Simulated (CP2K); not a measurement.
Crystal: CaPb.

```
CELL_PARAMETERS angstrom
3.56664 0.00000 0.00000
0.00000 3.56664 0.00000
0.00000 0.00000 4.62751
ATOMIC_POSITIONS crystal
Pb 0.50000 0.50000 0.50000
Ca 0.00000 0.00000 0.00000
```

The cell comes from a database or a generator and needn't be the stable form of this composition.

Base run:

* Program: CP2K 2026.2
* Functional: PBE
* Potentials or basis: POTENTIAL_UZH Pb GTH-PBE-q4, Ca GTH-PBE-q10; TZVP-MOLOPT-PBE-GTH basis
* Density cutoff: 6123 eV
* k mesh: 8 × 8 × 6
* Occupations: gaussian, width 0.05 eV
* Spin: no spin polarisation

Its results: band gap on the k mesh none (metal or under the smearing width); pressure 1.6 GPa.

Q: The run is repeated on the same cell with these changes: functional from PBE to RPBE; occupations from gaussian, width 0.05 eV to gaussian, width 0.1 eV. What comes out?

A: Band gap on the k mesh none (metal or under the smearing width); pressure 2.5 GPa.

Caveats: the basis of atomic orbitals isn't converged, which shifts pressures, moduli and gaps; the potentials were made for another functional, which shifts forces and pressure (some runs).

Wall time of the runs with 2 atoms in the input: PBE single point, 24 s; RPBE single point, 27 s. They ran on one thread of Arm Neoverse N1. Launch command: `OMP_NUM_THREADS=1 cp2k.psmp -i capb_scf.inp -o capb_scf.out`. This isn't a like-for-like benchmark. The hosts were shared with other jobs.
